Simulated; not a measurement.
# Si: single points about a listed cell, part 2 of 2

How do energy, forces, pressure and gap of Si change under moves of single atoms, further strains and shifts, swapped elements, distortions that keep the symmetry? Each case is one self-consistent run.

DFT PBEsol, scalar-relativistic, plane waves, PAW. The steps go on from the part before.

## 7. A change within the space group

The change: strain xx, yy, zz, yz, xz, xy = +3.1, +3.1, +1.6, +0.0, +0.0, +0.0 %.

The input, input.yaml:

```yaml
crystal:
  lattice:
    - [2.7482637237, 0.0, 0.0]
    - [-1.3741318619, 2.3800662011, 0.0]
    - [0.0, 0.0, 4.5784597037]
  atoms:
    - { symbol: Si, position: [0.33333333, 0.66666667, 0.25] }
    - { symbol: Si, position: [0.66666667, 0.33333333, 0.75] }
basis:
  ecutwfc: 420
kpoints:
  mp_grid: { grid: [18, 18, 10] }
hamiltonian:
  xc: pbesol
scf:
  occupations: { method: gaussian, width: 0.1 }
output:
  forces: true
  stress: true
  eigenvalues: true
```

Command:

```sh
> dft run input.yaml --threads 1 --pin off --max-ram 1331MiB --backend cpu --events-out ev --progress --plain --runs-dir out
```

The log of the run, shortened:

```text
Warning: RAYON_NUM_THREADS=1 ignored (pool sized by the plan → 1); use --threads N
[...]
Pseudopotentials: kind: paw
Pseudopotential: Si, paw, valence charge 4, recommended cutoff 420 eV (normal), Si.paw
Functional definition: PBEsol
[...]
Crystal: 2 atoms, lattice volume = 29.948 Å³
Basis set: ecut = 420 eV, 585 PW (Γ), exchange–correlation on 40×40×64 points (8 copies of the dense FFT grid, shifted against one another)
Bands: 8, of which v1, the nominal top of the filled ones, is band 4 counted from 1 (3 counted from 0)
Symmetry: 24 space group operations
Space group: P63/mmc (ITA 194), of the structure as read, at distance tolerance 3.1e-5 Å
k-points: 222 of 3240
[...]
SCF iter   1: F=—  HF=-1242.199933 eV  |F-HF|=—  |Δ(HF+E_count)|=         —  Δρ=2.72e-3  dr2=1.21e-3  ethr=1.77e-3  ⟨swp⟩=5.1  Hψ=13599  notcnv=0
[...]
SCF iter   6: F=-1242.199885 eV  HF=-1242.199885 eV  |F-HF|=3.18e-12  |Δ(HF+E_count)|=  8.50e-11  Δρ=1.67e-7  dr2=6.91e-12  ethr=7.78e-12  ⟨swp⟩=1.9  Hψ=5942  notcnv=0
[...]
SCF converged after 6 iterations
Free energy (F): -1242.199885 eV
[...]
E sigma→0 (E₀):  -1242.197219 eV
Entropy (-TS):   -0.005331 eV (-2.666 meV/atom)
Fermi energy:    10.148758 eV
[...]
--- Forces (eV/Å), atoms counted from 1 ---
  atom   1  Si     0.00000000    -0.00000000     0.00000000
  atom   2  Si     0.00000000     0.00000000     0.00000000
[...]
--- Stress (GPa, compression-positive) ---
       -6.282701       0.000000       0.000000
        0.000000      -6.282701      -0.000000
        0.000000      -0.000000      -4.999414
  P = ⅓ Tr σ = -5.8549 GPa (-58.549 kbar)
--- Band table (eV; the first three rows and the last of 222) ---
  k-point 0: bands = ["-3.9367", "2.4162", "3.3812", "18.3649", "18.3649", "19.8152", "19.8152", "20.5818"]
[...]
```

Run time: 6.3 s. Hardware: 1 thread of an x86-64 CPU, shared host; peak memory 0.35 GiB.

## 8. A change within the space group

The change: strain xx, yy, zz, yz, xz, xy = +0.4, +0.4, -8.6, +0.0, +0.0, +0.0 %.

input.yaml, as its differences from that of step 7:

```diff
@@ -2,5 +2,5 @@
   lattice:
-    - [2.7482637237, 0.0, 0.0]
-    - [-1.3741318619, 2.3800662011, 0.0]
-    - [0.0, 0.0, 4.5784597037]
+    - [2.6763464425, 0.0, 0.0]
+    - [-1.3381732213, 2.3177840086, 0.0]
+    - [0.0, 0.0, 4.1189103636]
   atoms:
@@ -20 +20,2 @@
   eigenvalues: true
+  populations: true
```

Command:

```sh
> dft run input.yaml --threads 1 --pin off --max-ram 1331MiB --backend cpu --events-out ev --progress --plain --runs-dir out
```

The log of the run, shortened:

```text
Warning: RAYON_NUM_THREADS=1 ignored (pool sized by the plan → 1); use --threads N
[...]
[... 3 set-up lines as earlier in the session ...]
[...]
Crystal: 2 atoms, lattice volume = 25.550 Å³
Basis set: ecut = 420 eV, 523 PW (Γ), exchange–correlation on 36×36×60 points (8 copies of the dense FFT grid, shifted against one another)
Bands: 8, of which v1, the nominal top of the filled ones, is band 4 counted from 1 (3 counted from 0)
[... 2 set-up lines as earlier in the session ...]
k-points: 222 of 3240
[...]
SCF iter   1: F=—  HF=-1242.131723 eV  |F-HF|=—  |Δ(HF+E_count)|=         —  Δρ=3.87e-3  dr2=2.23e-3  ethr=1.77e-3  ⟨swp⟩=5.1  Hψ=13858  notcnv=0
[...]
SCF iter   6: F=-1242.131475 eV  HF=-1242.131475 eV  |F-HF|=6.82e-13  |Δ(HF+E_count)|=  2.87e-10  Δρ=7.94e-8  dr2=6.07e-13  ethr=1.41e-11  ⟨swp⟩=1.8  Hψ=6123  notcnv=0
[...]
SCF converged after 6 iterations
Free energy (F): -1242.131475 eV
[...]
E sigma→0 (E₀):  -1242.129570 eV
Entropy (-TS):   -0.003810 eV (-1.905 meV/atom)
Fermi energy:    12.506703 eV
[...]
--- Forces (eV/Å), atoms counted from 1 ---
  atom   1  Si    -0.00000000    -0.00000000     0.00000000
  atom   2  Si     0.00000000     0.00000000     0.00000000
[...]
--- Stress (GPa, compression-positive) ---
        8.472588       0.000000       0.000000
       -0.000000       8.472588       0.000000
        0.000000       0.000000      16.708180
  P = ⅓ Tr σ = 11.2178 GPa (112.178 kbar)
--- Band table (eV; the first three rows and the last of 222) ---
  k-point 0: bands = ["-3.1924", "5.0225", "5.3963", "20.4393", "20.4393", "21.8935", "21.8935", "25.0321"]
[...]
--- Löwdin populations: 2 sites ---
  site symbol       q [e]
     0     Si      3.8865
     1     Si      3.8865
  spilling = 0.028371 (of n_electrons = 8.000000)
```

Run time: 7.3 s. Hardware: 1 thread of an x86-64 CPU, shared host; peak memory 0.35 GiB.

Site by site:

```
atom  Löwdin electrons
 Si1              3.89
 Si2              3.89
```

The Löwdin counts miss 0.23 of the 8 electrons, which the atomic orbitals do not span, so they are no charges.

## 9. One element swapped, cell strained: Si → Ge, first probe

What differs from the listed cell: Ge takes all sites of Si, and lengths are scaled by 1.049 as a first guess of the size; strain xx, yy, zz, yz, xz, xy = -0.4, -0.4, -9.4, +0.0, +0.0, +0.0 %.

The input, input.yaml:

```yaml
crystal:
  lattice:
    - [2.7829271818, 0.0, 0.0]
    - [-1.3914635909, 2.4100856364, 0.0]
    - [0.0, 0.0, 4.2793593693]
  atoms:
    - { symbol: Ge, position: [0.33333333, 0.66666667, 0.25] }
    - { symbol: Ge, position: [0.66666667, 0.33333333, 0.75] }
basis:
  ecutwfc: 420
kpoints:
  mp_grid: { grid: [9, 9, 4] }
hamiltonian:
  xc: pbesol
scf:
  occupations: { method: gaussian, width: 0.1 }
output:
  forces: true
  stress: true
  eigenvalues: true
```

Command:

```sh
> dft run input.yaml --threads 1 --pin off --max-ram 1331MiB --backend cpu --events-out ev --progress --plain --runs-dir out
```

The log of the run, shortened:

```text
[...]
SCF converged after 6 iterations
Free energy (F): -8505.812182 eV
[...]
E sigma→0 (E₀):  -8505.807554 eV
Entropy (-TS):   -0.009256 eV (-4.628 meV/atom)
Fermi energy:    15.795532 eV
[...]
--- Forces (eV/Å), atoms counted from 1 ---
  atom   1  Ge    -0.00000000    -0.00000000     0.00000000
  atom   2  Ge     0.00000000     0.00000000     0.00000000
[...]
--- Stress (GPa, compression-positive) ---
       23.960283       0.000000       0.000000
        0.000000      23.960283       0.000000
        0.000000       0.000000      45.604710
  P = ⅓ Tr σ = 31.1751 GPa (311.751 kbar)
--- Band table (eV; the first three rows and the last of 36) ---
  k-point 0: bands = ["-9.3124", "-9.2575", "-9.2575", "-9.2444", "-9.2347", "-9.2347", "-9.2306", "-9.2306", "-9.0660", "-9.0660", "-0.1680", "8.0558", "8.5478", "23.4035", "23.4035", "25.9720", "25.9720", "28.4980"]
[...]
```

Run time: 2.5 s. Hardware: 1 thread of an x86-64 CPU, shared host; peak memory 0.3 GiB.

## 10. One element swapped, cell strained: Si → Ge

input.yaml, as its differences from that of step 9:

```diff
@@ -11,3 +11,3 @@
 kpoints:
-  mp_grid: { grid: [9, 9, 4] }
+  mp_grid: { grid: [18, 18, 10] }
 hamiltonian:
```

Command:

```sh
> dft run input.yaml --threads 1 --pin off --max-ram 1331MiB --backend cpu --events-out ev --progress --plain --runs-dir out
```

The log of the run, shortened:

```text
Warning: RAYON_NUM_THREADS=1 ignored (pool sized by the plan → 1); use --threads N
[...]
[... 1 set-up line as earlier in the session ...]
Pseudopotential: Ge, paw, valence charge 14, recommended cutoff 420 eV (normal), Ge.paw
[... 1 set-up line as earlier in the session ...]
[...]
Crystal: 2 atoms, lattice volume = 28.702 Å³
Basis set: ecut = 420 eV, 567 PW (Γ), exchange–correlation on 40×40×60 points (8 copies of the dense FFT grid, shifted against one another)
Bands: 18, of which v1, the nominal top of the filled ones, is band 14 counted from 1 (13 counted from 0)
[... 2 set-up lines as earlier in the session ...]
k-points: 222 of 3240
[...]
SCF iter   1: F=—  HF=-8505.803579 eV  |F-HF|=—  |Δ(HF+E_count)|=         —  Δρ=3.59e-3  dr2=2.22e-3  ethr=1.77e-3  ⟨swp⟩=4.9  Hψ=16227  notcnv=0
[...]
SCF iter   6: F=-8505.801954 eV  HF=-8505.801954 eV  |F-HF|=1.82e-11  |Δ(HF+E_count)|=  2.58e-10  Δρ=4.53e-7  dr2=2.08e-11  ethr=4.84e-12  ⟨swp⟩=1.7  Hψ=12682  notcnv=0
[...]
SCF converged after 6 iterations
Free energy (F): -8505.801954 eV
[...]
E sigma→0 (E₀):  -8505.799494 eV
Entropy (-TS):   -0.004920 eV (-2.460 meV/atom)
Fermi energy:    15.752830 eV
[...]
--- Forces (eV/Å), atoms counted from 1 ---
  atom   1  Ge    -0.00000000    -0.00000000     0.00000000
  atom   2  Ge     0.00000000     0.00000000     0.00000000
[...]
--- Stress (GPa, compression-positive) ---
       28.720013       0.000000       0.000000
        0.000000      28.720013       0.000000
        0.000000       0.000000      37.537117
  P = ⅓ Tr σ = 31.6590 GPa (316.590 kbar)
--- Band table (eV; the first three rows and the last of 222) ---
  k-point 0: bands = ["-9.3084", "-9.2503", "-9.2503", "-9.2403", "-9.2274", "-9.2274", "-9.2254", "-9.2254", "-9.0608", "-9.0608", "-0.1670", "8.0574", "8.5483", "23.4050", "23.4050", "25.9734", "25.9734", "28.4988"]
[...]
```

Wall time 11 s (1 thread of an x86-64 CPU, shared host); peak memory 0.39 GiB.

## 11. All points side by side

What follows sums up all 2 parts.

```
step                                         case  energy (meV/atom)  pressure (GPa)  largest force (eV/Å)  gap on the mesh (eV)
   2         a distortion that keeps the symmetry               +0.0            -7.7                  0.00                  0.00
   4  one element swapped, cell strained: Si → Sn                n/a            25.9                  0.00                  0.00
   5                      a single atom displaced             -64.3*             0.8                  0.12                  0.00
   6              a change within the space group              -14.4            11.2                  0.00                  0.00
   7              a change within the space group              -36.0            -5.9                  0.00                  0.00
   8              a change within the space group               -2.2            11.2                  0.00                  0.00
  10  one element swapped, cell strained: Si → Ge                n/a            31.7                  0.00                  0.00
```

Energies are counted from step 2, with the smearing taken to zero; a star marks another k mesh, which can shift energies by itself, so starred rows don't rank against the others. Other atoms or functionals have another zero of energy (n/a). A gap of 0.00 means none on the mesh at this level.

**Reading.** Among the distorted cells of the listed formula and level the largest force, 0.12 eV/Å, comes in step 5, shared by 2 atoms. The distorted cells of the listed formula and level show no gap on the mesh.
